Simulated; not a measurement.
**Li₂Pd: a line through a two-coordinate scan**

Aim: follow the energy of Li₂Pd (P6/mmm, No. 191; 3 atoms in the cell) along one coordinate, volume per atom, with the other held at c/a of the conventional cell = 0.601.

Program: an electronic-structure code. Level of theory: DFT PBEsol, scalar-relativistic, plane waves, PAW. These are calculated values, not measurements.

18 further runs of the same task are left out: 1 that didn't finish, 17 set aside as unsound or not needed.

## 1. Starting point

It takes space group P6/mmm (No. 191, hexagonal). The conventional cell has a = 4.201 Å, b = 4.201 Å, c = 2.662 Å, α = 90.00°, β = 90.00°, γ = 120.00°. Li (site symmetry -6m2) is surrounded by 5 Li at 2.43 to 2.66 Å and 6 Pd at 2.77 Å. Around Pd (site symmetry 6/mmm) lie 2 Pd at 2.66 Å and 12 Li at 2.77 Å.

As a file:

```cif
data_structure
_symmetry_space_group_name_H-M 'P 1'
_symmetry_Int_Tables_number 1
_cell_length_a 4.2009
_cell_length_b 4.2009
_cell_length_c 2.6621
_cell_angle_alpha 90.000
_cell_angle_beta 90.000
_cell_angle_gamma 120.000
_cell_volume 40.68
loop_
_atom_site_label
_atom_site_type_symbol
_atom_site_fract_x
_atom_site_fract_y
_atom_site_fract_z
_atom_site_occupancy
Li1 Li 0.33333 0.66667 0.50000 1
Li2 Li 0.66667 0.33333 0.50000 1
Pd1 Pd 0.00000 0.00000 0.00000 1
```

This cell was relaxed beforehand with the same method: volume 13.56 Å³/atom, gap on the mesh none (metal).

## 2. Plan of the line

The energy is mapped over volume and the cell's shape.

- volume per atom: 7 values from 11.93 to 15.19 Å³
- c/a of the conventional cell: 7 values from 0.585 to 0.687

Nothing else is relaxed (symmetry fixes all fractional coordinates). Energies count from the relaxed crystal. Points are written as (first, second).

## 3. Grid point (11.93 Å³, 0.601)

Contents of input.yaml:

```yaml
crystal:
  lattice:
    - [4.0980099468, 0.0, 0.0]
    - [-2.0490049734, 3.5489807189, 0.0]
    - [0.0, 0.0, 2.461674575]
  atoms:
    - { symbol: Li, position: [0.3333333333, 0.6666666667, 0.5] }
    - { symbol: Li, position: [0.6666666667, 0.3333333333, 0.5] }
    - { symbol: Pd, position: [0.0, 0.0, 0.0] }
basis:
  ecutwfc: 520.0
kpoints:
  mp_grid: { grid: [12, 12, 16] }
hamiltonian:
  xc: pbesol
  pseudopotentials: { kind: paw }
scf:
  occupations: { method: gaussian, width: 0.15 }
output:
  forces: true
  stress: true
  eigenvalues: true
  write_density: true
  write_potential: true
  elf: true
  volumetric_format: npy
```

Command:

```bash
$ dft run input.yaml --threads 1 --pin off --max-ram 2048MiB --backend cpu --events-out ev --progress --plain --runs-dir out
```

Log (excerpt; [...] marks lines left out):

```text
Warning: RAYON_NUM_THREADS=1 ignored (pool sized by the plan → 1); use --threads N
[...]
Pseudopotentials: kind: paw
Pseudopotential: Li, paw, valence charge 3, recommended cutoff 420 eV (normal), Li.paw
Pseudopotential: Pd, paw, valence charge 18, recommended cutoff 420 eV (normal), Pd.paw
Functional definition: PBEsol
[...]
Crystal: 3 atoms, lattice volume = 35.802 Å³
Basis set: ecut = 520 eV, 951 PW (Γ), exchange–correlation on 64×64×40 points (8 copies of the dense FFT grid, shifted against one another)
Bands: 16, of which v1, the nominal top of the filled ones, is band 12 counted from 1 (11 counted from 0)
Symmetry: 24 space group operations
Space group: P6/mmm (ITA 191), of the structure as read, at distance tolerance 3.3e-5 Å
k-points: 171 of 2304
[...]
SCF iter   1: F=—  HF=-7313.430036 eV  |F-HF|=—  |Δ(HF+E_count)|=         —  Δρ=7.12e-3  dr2=1.42e-2  ethr=1.77e-3  ⟨swp⟩=4.8  Hψ=12452  notcnv=0
[...]
SCF iter   6: F=-7313.426334 eV  HF=-7313.426334 eV  |F-HF|=4.55e-11  |Δ(HF+E_count)|=   3.80e-9  Δρ=8.42e-7  dr2=1.80e-10  ethr=3.81e-11  ⟨swp⟩=4.7  Hψ=13583  notcnv=0
[...]
SCF converged after 6 iterations
Free energy (F): -7313.426334 eV
[...]
E sigma→0 (E₀):  -7313.422270 eV
Entropy (-TS):   -0.008128 eV (-2.709 meV/atom)
Fermi energy:    10.474851 eV
[...]
--- Forces (eV/Å), atoms counted from 1 ---
  atom   1  Li     0.00000000     0.00000000     0.00000000
  atom   2  Li     0.00000000    -0.00000000    -0.00000000
  atom   3  Pd    -0.00000000     0.00000000     0.00000000
[...]
--- Stress (GPa, compression-positive) ---
        6.368056       0.000000      -0.000000
        0.000000       6.368056      -0.000000
       -0.000000      -0.000000      23.880319
  P = ⅓ Tr σ = 12.2055 GPa (122.055 kbar)
--- Band table (eV; the first three rows and the last of 171) ---
  k-point 0: bands = ["-73.8378", "-39.5607", "-39.5607", "-39.3133", "-34.6564", "-34.5162", "4.5767", "5.6930", "6.7805", "6.7805", "9.5646", "9.5646", "14.3943", "14.3943", "16.1938", "16.1938"]
[...]
```

It took 16 s on 1 thread of Arm Neoverse N1, shared host; peak memory 0.37 GiB.

Density in a lattice plane of the grid's cell (edges 4.10 and 4.10 Å, at 0.500 of the third edge), which holds Li.

Ten even steps from '0' (0.08 e/Å³) to '9' (8.02 e/Å³):
```
000000000000000000000000
000000000000000000000000
000000000000000000000000
000000000110000000000000
000000024531000000000000
000000258841000000000000
000001489731000000000000
000001466310000000000000
000001221000000000000000
000000000000000000000000
000000000000000012210000
000000000000001366410000
000000000000013798410000
000000000000014885200000
000000000000013542000000
000000000000001100000000
000000000000000000000000
000000000000000000000000
000000000000000000000000
000000000000000000000000
```
Columns run along the first of these edges and rows up along the second, over one cell in 24 and 20 even steps from the bottom left corner. Atoms in the plane (fractional): Li at (0.33, 0.67), Li at (0.67, 0.33).

ELF in the same plane.

Ten even steps from ' ' (0.03) to '@' (0.99):
```
::::::::::------::..      ....::----::::::::::::
::::::::::--::::            ..::----::::::::::::
::::::----::..                ::----::::::::::::
::::----::..    ::====::      ::----::::::::::::
------::    ..==%%@@%%==..    ::--------::::::--
----::    ..++@@@@@@%%==..  ..::----------------
--::..    ==%%@@@@@@##::    ..::----::::::::----
::..    ..++%%@@@@##--      ..::::..........::::
..      ..--++**==::      ....                ..
..          ....                  ....          
....                ....      ::==**++--..      
::::::..........::::..      --##@@@@%%++..    ..
------::::::::----::..    ::##@@@@@@%%==    ..::
------------------::..  ..==%%@@@@@@++..    ::--
----::::::--------::    ..==%%@@%%==..    ::----
::::::::::::::----::      ::====::    ..::----::
::::::::::::::----::                ..::----::::
::::::::::::::----::..            ::::--::::::::
::::::::::::::----::....      ..::------::::::::
::::::::::::------::::......::::------::::::::::
```
Columns run along the first of these edges and rows up along the second, over one cell in 24 and 20 even steps from the bottom left corner. Atoms in the plane (fractional): Li at (0.33, 0.67), Li at (0.67, 0.33).

Both are smooth fields of the valence electrons: close to the nuclei they are not physical.

Energy on the map's scale: 75.0 meV/atom.

## 4. Grid point (12.48 Å³, 0.601)

Changes to input.yaml since step 3:

```diff
@@ -2,5 +2,5 @@
   lattice:
-    - [4.0980099468, 0.0, 0.0]
-    - [-2.0490049734, 3.5489807189, 0.0]
-    - [0.0, 0.0, 2.461674575]
+    - [4.1592439036, 0.0, 0.0]
+    - [-2.0796219518, 3.6020108811, 0.0]
+    - [0.0, 0.0, 2.4984578129]
   atoms:
@@ -22,5 +22 @@
   eigenvalues: true
-  write_density: true
-  write_potential: true
-  elf: true
-  volumetric_format: npy
```

Command:

```bash
$ dft run input.yaml --threads 1 --pin off --max-ram 2048MiB --backend cpu --events-out ev --progress --plain --runs-dir out
```

Log (excerpt; [...] marks lines left out):

```text
Warning: RAYON_NUM_THREADS=1 ignored (pool sized by the plan → 1); use --threads N
[...]
[... 4 set-up lines as earlier in the session ...]
[...]
Crystal: 3 atoms, lattice volume = 37.431 Å³
Basis set: ecut = 520 eV, 975 PW (Γ), exchange–correlation on 64×64×40 points (8 copies of the dense FFT grid, shifted against one another)
Bands: 16, of which v1, the nominal top of the filled ones, is band 12 counted from 1 (11 counted from 0)
[... 2 set-up lines as earlier in the session ...]
k-points: 171 of 2304
[...]
SCF iter   1: F=—  HF=-7313.531178 eV  |F-HF|=—  |Δ(HF+E_count)|=         —  Δρ=7.27e-3  dr2=1.69e-2  ethr=1.77e-3  ⟨swp⟩=4.7  Hψ=12419  notcnv=0
[...]
SCF iter   6: F=-7313.527115 eV  HF=-7313.527115 eV  |F-HF|=5.00e-11  |Δ(HF+E_count)|=   4.52e-9  Δρ=7.92e-7  dr2=1.79e-10  ethr=3.88e-11  ⟨swp⟩=1.6  Hψ=8560  notcnv=0
[...]
SCF converged after 6 iterations
Free energy (F): -7313.527115 eV
[...]
E sigma→0 (E₀):  -7313.523030 eV
Entropy (-TS):   -0.008170 eV (-2.723 meV/atom)
Fermi energy:    9.861063 eV
[...]
--- Forces (eV/Å), atoms counted from 1 ---
  atom   1  Li    -0.00000000     0.00000000     0.00000000
  atom   2  Li     0.00000000    -0.00000000     0.00000000
  atom   3  Pd     0.00000000     0.00000000     0.00000000
[...]
--- Stress (GPa, compression-positive) ---
        3.221034       0.000000       0.000000
        0.000000       3.221034       0.000000
        0.000000       0.000000      16.902105
  P = ⅓ Tr σ = 7.7814 GPa (77.814 kbar)
--- Band table (eV; the first three rows and the last of 171) ---
  k-point 0: bands = ["-74.3371", "-40.0611", "-40.0611", "-39.8521", "-35.2909", "-35.1695", "4.1417", "5.3071", "6.3590", "6.3590", "8.9605", "8.9605", "13.7054", "13.7054", "15.4153", "15.4153"]
[...]
```

It took 11 s on 1 thread of Arm Neoverse N1, shared host; peak memory 0.39 GiB.

Energy on the map's scale: 41.4 meV/atom.

## 5. Grid point (13.02 Å³, 0.601)

Changes to input.yaml since step 4:

```diff
@@ -2,5 +2,5 @@
   lattice:
-    - [4.1592439036, 0.0, 0.0]
-    - [-2.0796219518, 3.6020108811, 0.0]
-    - [0.0, 0.0, 2.4984578129]
+    - [4.2186180452, 0.0, 0.0]
+    - [-2.1093090226, 3.653430396, 0.0]
+    - [0.0, 0.0, 2.5341238598]
   atoms:
```

Command:

```bash
$ dft run input.yaml --threads 1 --pin off --max-ram 2048MiB --backend cpu --events-out ev --progress --plain --runs-dir out
```

Log (excerpt; [...] marks lines left out):

```text
Warning: RAYON_NUM_THREADS=1 ignored (pool sized by the plan → 1); use --threads N
[...]
[... 4 set-up lines as earlier in the session ...]
[...]
Crystal: 3 atoms, lattice volume = 39.057 Å³
Basis set: ecut = 520 eV, 1047 PW (Γ), exchange–correlation on 64×64×40 points (8 copies of the dense FFT grid, shifted against one another)
Bands: 16, of which v1, the nominal top of the filled ones, is band 12 counted from 1 (11 counted from 0)
[... 1 set-up line as earlier in the session ...]
Space group: P6/mmm (ITA 191), of the structure as read, at distance tolerance 3.4e-5 Å
k-points: 171 of 2304
[...]
SCF iter   1: F=—  HF=-7313.591903 eV  |F-HF|=—  |Δ(HF+E_count)|=         —  Δρ=7.47e-3  dr2=2.01e-2  ethr=1.77e-3  ⟨swp⟩=4.6  Hψ=12354  notcnv=0
[...]
SCF iter   6: F=-7313.587428 eV  HF=-7313.587428 eV  |F-HF|=8.09e-11  |Δ(HF+E_count)|=   5.33e-9  Δρ=7.70e-7  dr2=2.11e-10  ethr=4.16e-11  ⟨swp⟩=1.7  Hψ=8528  notcnv=0
[...]
SCF converged after 6 iterations
Free energy (F): -7313.587428 eV
[...]
E sigma→0 (E₀):  -7313.583310 eV
Entropy (-TS):   -0.008235 eV (-2.745 meV/atom)
Fermi energy:    9.301398 eV
[...]
--- Forces (eV/Å), atoms counted from 1 ---
  atom   1  Li    -0.00000000     0.00000000     0.00000000
  atom   2  Li    -0.00000000    -0.00000000     0.00000000
  atom   3  Pd     0.00000000    -0.00000000     0.00000000
[...]
--- Stress (GPa, compression-positive) ---
        0.686475       0.000000       0.000000
        0.000000       0.686475       0.000000
        0.000000       0.000000      11.324282
  P = ⅓ Tr σ = 4.2324 GPa (42.324 kbar)
--- Band table (eV; the first three rows and the last of 171) ---
  k-point 0: bands = ["-74.7931", "-40.5183", "-40.5183", "-40.3414", "-35.8807", "-35.7750", "3.7455", "4.9590", "5.9727", "5.9727", "8.4103", "8.4103", "13.0764", "13.0764", "14.7016", "14.7016"]
[...]
```

Wall time 12 s (1 thread of Arm Neoverse N1, shared host); peak memory 0.39 GiB.

Energy on the map's scale: 21.3 meV/atom.

## 6. The run at (14.10 Å³, 0.601)

Changes to input.yaml since step 5:

```diff
@@ -2,5 +2,5 @@
   lattice:
-    - [4.2186180452, 0.0, 0.0]
-    - [-2.1093090226, 3.653430396, 0.0]
-    - [0.0, 0.0, 2.5341238598]
+    - [4.3326981143, 0.0, 0.0]
+    - [-2.1663490571, 3.7522266339, 0.0]
+    - [0.0, 0.0, 2.6026517573]
   atoms:
@@ -22 +22,5 @@
   eigenvalues: true
+  write_density: true
+  write_potential: true
+  elf: true
+  volumetric_format: npy
```

Command:

```bash
$ dft run input.yaml --threads 1 --pin off --max-ram 2048MiB --backend cpu --events-out ev --progress --plain --runs-dir out
```

Log (excerpt; [...] marks lines left out):

```text
Warning: RAYON_NUM_THREADS=1 ignored (pool sized by the plan → 1); use --threads N
[...]
[... 4 set-up lines as earlier in the session ...]
[...]
Crystal: 3 atoms, lattice volume = 42.312 Å³
Basis set: ecut = 520 eV, 1125 PW (Γ), exchange–correlation on 72×72×40 points (8 copies of the dense FFT grid, shifted against one another)
Bands: 16, of which v1, the nominal top of the filled ones, is band 12 counted from 1 (11 counted from 0)
[... 1 set-up line as earlier in the session ...]
Space group: P6/mmm (ITA 191), of the structure as read, at distance tolerance 3.5e-5 Å
k-points: 171 of 2304
[...]
SCF iter   1: F=—  HF=-7313.622858 eV  |F-HF|=—  |Δ(HF+E_count)|=         —  Δρ=8.06e-3  dr2=2.87e-2  ethr=1.77e-3  ⟨swp⟩=4.4  Hψ=12295  notcnv=0
[...]
SCF iter   6: F=-7313.617100 eV  HF=-7313.617100 eV  |F-HF|=3.47e-10  |Δ(HF+E_count)|=   9.61e-9  Δρ=1.11e-6  dr2=5.49e-10  ethr=7.51e-11  ⟨swp⟩=4.8  Hψ=13735  notcnv=0
[...]
SCF converged after 6 iterations
Free energy (F): -7313.617100 eV
[...]
E sigma→0 (E₀):  -7313.612908 eV
Entropy (-TS):   -0.008386 eV (-2.795 meV/atom)
Fermi energy:    8.315190 eV
[...]
--- Forces (eV/Å), atoms counted from 1 ---
  atom   1  Li     0.00000000     0.00000000     0.00000000
  atom   2  Li     0.00000000    -0.00000000     0.00000000
  atom   3  Pd     0.00000000    -0.00000000     0.00000000
[...]
--- Stress (GPa, compression-positive) ---
       -3.030013      -0.000000       0.000000
        0.000000      -3.030013       0.000000
        0.000000       0.000000       3.228916
  P = ⅓ Tr σ = -0.9437 GPa (-9.437 kbar)
--- Band table (eV; the first three rows and the last of 171) ---
  k-point 0: bands = ["-75.5980", "-41.3251", "-41.3251", "-41.1991", "-36.9477", "-36.8668", "3.0514", "4.3512", "5.2872", "5.2872", "7.4424", "7.4424", "11.9654", "11.9654", "13.4348", "13.4348"]
[...]
```

It took 17 s on 1 thread of Arm Neoverse N1, shared host; peak memory 0.39 GiB.

Density in a lattice plane of the grid's cell (edges 4.33 and 4.33 Å, at 0.500 of the third edge), which holds Li.

Values in e/Å³, 12 rows by 12 columns:
```
0.34 0.26 0.18 0.12 0.08 0.07 0.07 0.08 0.12 0.18 0.26 0.34
0.24 0.18 0.13 0.10 0.16 0.34 0.12 0.09 0.12 0.18 0.23 0.26
0.15 0.12 0.10 0.54 3.29 3.06 0.24 0.09 0.12 0.15 0.18 0.18
0.10 0.08 0.16 3.29 8.29 3.29 0.12 0.08 0.10 0.12 0.12 0.12
0.07 0.07 0.34 3.06 3.29 0.36 0.07 0.07 0.08 0.09 0.09 0.08
0.06 0.07 0.12 0.24 0.12 0.07 0.06 0.07 0.12 0.24 0.12 0.07
0.07 0.08 0.09 0.09 0.08 0.07 0.07 0.36 3.29 3.06 0.34 0.07
0.10 0.12 0.12 0.12 0.10 0.08 0.12 3.29 8.29 3.29 0.16 0.08
0.15 0.18 0.18 0.15 0.12 0.09 0.24 3.06 3.29 0.54 0.10 0.12
0.24 0.26 0.23 0.18 0.12 0.09 0.12 0.34 0.16 0.10 0.13 0.18
0.34 0.34 0.26 0.18 0.12 0.08 0.07 0.07 0.08 0.12 0.18 0.26
0.40 0.34 0.24 0.15 0.10 0.07 0.06 0.07 0.10 0.15 0.24 0.34
```
Columns run along the first of these edges and rows up along the second, over one cell in 12 and 12 even steps from the bottom left corner. Atoms in the plane (fractional): Li at (0.33, 0.67), Li at (0.67, 0.33).

ELF in the same plane.

Ten even steps from ' ' (0.01) to '@' (0.99):
```
::::::::::------::....    ..::--------::::::::::
::::::::------::..          ..::----::::::::::::
::::::----::..              ..::----::::::::::::
::------::..  ..::====::      ::------::::::::::
------::..  ::++%%@@%%++      ::----------::----
----::..  ::**@@@@@@@@++    ..::----------------
--::..    ==%%@@@@@@##::    ..::------::::------
::..    ..++@@@@@@##--    ..::::::..........::::
....      --****==..      ......              ..
....                    ..                    ..
....              ......      ..==****--      ..
::::::..........::::::..    --##@@@@@@++..    ..
--------::::------::..    ::##@@@@@@%%==    ..::
------------------::..    ++@@@@@@@@**::  ..::--
------::----------::      ++%%@@%%++::  ..::----
::::::::::::------::      ::====::..  ..::------
::::::::::::::----::..              ..::----::::
::::::::::::::----::..          ..::------::::::
::::::::::::--------::..    ....::------::::::::
::::::::::::--------::......::--------::::::::::
```
Columns run along the first of these edges and rows up along the second, over one cell in 24 and 20 even steps from the bottom left corner. Atoms in the plane (fractional): Li at (0.33, 0.67), Li at (0.67, 0.33).

Both are smooth fields of the valence electrons: close to the nuclei they are not physical.

Energy on the map's scale: 11.4 meV/atom.

## 7. Grid point (14.65 Å³, 0.601)

Changes to input.yaml since step 6:

```diff
@@ -2,5 +2,5 @@
   lattice:
-    - [4.3326981143, 0.0, 0.0]
-    - [-2.1663490571, 3.7522266339, 0.0]
-    - [0.0, 0.0, 2.6026517573]
+    - [4.3875021298, 0.0, 0.0]
+    - [-2.1937510649, 3.7996883036, 0.0]
+    - [0.0, 0.0, 2.6355725294]
   atoms:
@@ -22,5 +22 @@
   eigenvalues: true
-  write_density: true
-  write_potential: true
-  elf: true
-  volumetric_format: npy
```

Command:

```bash
$ dft run input.yaml --threads 1 --pin off --max-ram 2048MiB --backend cpu --events-out ev --progress --plain --runs-dir out
```

Log (excerpt; [...] marks lines left out):

```text
Warning: RAYON_NUM_THREADS=1 ignored (pool sized by the plan → 1); use --threads N
[...]
[... 4 set-up lines as earlier in the session ...]
[...]
Crystal: 3 atoms, lattice volume = 43.938 Å³
Basis set: ecut = 520 eV, 1179 PW (Γ), exchange–correlation on 72×72×40 points (8 copies of the dense FFT grid, shifted against one another)
Bands: 16, of which v1, the nominal top of the filled ones, is band 12 counted from 1 (11 counted from 0)
[... 2 set-up lines as earlier in the session ...]
k-points: 171 of 2304
[...]
SCF iter   1: F=—  HF=-7313.603918 eV  |F-HF|=—  |Δ(HF+E_count)|=         —  Δρ=8.19e-3  dr2=3.23e-2  ethr=1.77e-3  ⟨swp⟩=4.3  Hψ=12232  notcnv=0
[...]
SCF iter   6: F=-7313.597710 eV  HF=-7313.597710 eV  |F-HF|=4.80e-10  |Δ(HF+E_count)|=   1.14e-8  Δρ=1.14e-6  dr2=6.92e-10  ethr=8.31e-11  ⟨swp⟩=1.8  Hψ=8584  notcnv=0
[...]
SCF converged after 6 iterations
Free energy (F): -7313.597710 eV
[...]
E sigma→0 (E₀):  -7313.593474 eV
Entropy (-TS):   -0.008473 eV (-2.824 meV/atom)
Fermi energy:    7.879398 eV
[...]
--- Forces (eV/Å), atoms counted from 1 ---
  atom   1  Li    -0.00000000     0.00000000     0.00000000
  atom   2  Li     0.00000000    -0.00000000    -0.00000000
  atom   3  Pd     0.00000000     0.00000000    -0.00000000
[...]
--- Stress (GPa, compression-positive) ---
       -4.377959      -0.000000      -0.000000
       -0.000000      -4.377959      -0.000000
       -0.000000      -0.000000       0.321558
  P = ⅓ Tr σ = -2.8115 GPa (-28.115 kbar)
--- Band table (eV; the first three rows and the last of 171) ---
  k-point 0: bands = ["-75.9538", "-41.6820", "-41.6820", "-41.5760", "-37.4312", "-37.3600", "2.7473", "4.0840", "4.9824", "4.9824", "7.0156", "7.0156", "11.4732", "11.4732", "12.8709", "12.8709"]
[...]
```

Wall time 12 s (1 thread of Arm Neoverse N1, shared host); peak memory 0.41 GiB.

That is 17.9 meV/atom from the zero.

## 8. The line in numbers

| volume per atom (Å³) | step | energy (meV/atom) | slope (meV/atom per Å³) | pressure (GPa) |
| --- | --- | --- | --- | --- |
| 11.93 | 3 | 75.0 | −76 | 12.2 |
| 12.48 | 4 | 41.4 | −49 | 7.8 |
| 13.02 | 5 | 21.3 | −26 | 4.2 |
| 13.56 | – | 12.0 | −9 | 1.4 |
| 14.10 | 6 | 11.4 | 6 | −0.9 |
| 14.65 | 7 | 17.9 | 18 | −2.8 |
| 15.19 | – | 30.0 | 27 | −4.3 |

Energies count from the relaxed crystal. Rows without a step come from runs not printed here or follow by symmetry. Slopes come from the forces (and the stress, where the cell changes), not from differences of energies.

In words: Along the line the energy is lowest at 14.10 Å³, 11.4 meV/atom from the zero. Energies and slopes round the minimum, fitted together, put the minimum at 13.868 Å³, with a curvature of about 26 meV/atom per (Å³)². V·d²E/dV² there is about 58 GPa, a bulk modulus under this line's constraint. The highest point computed, at 11.93 Å³, lies 63.6 meV/atom above the lowest. This is one cut through a surface in two coordinates; the map's lowest point lies off it.
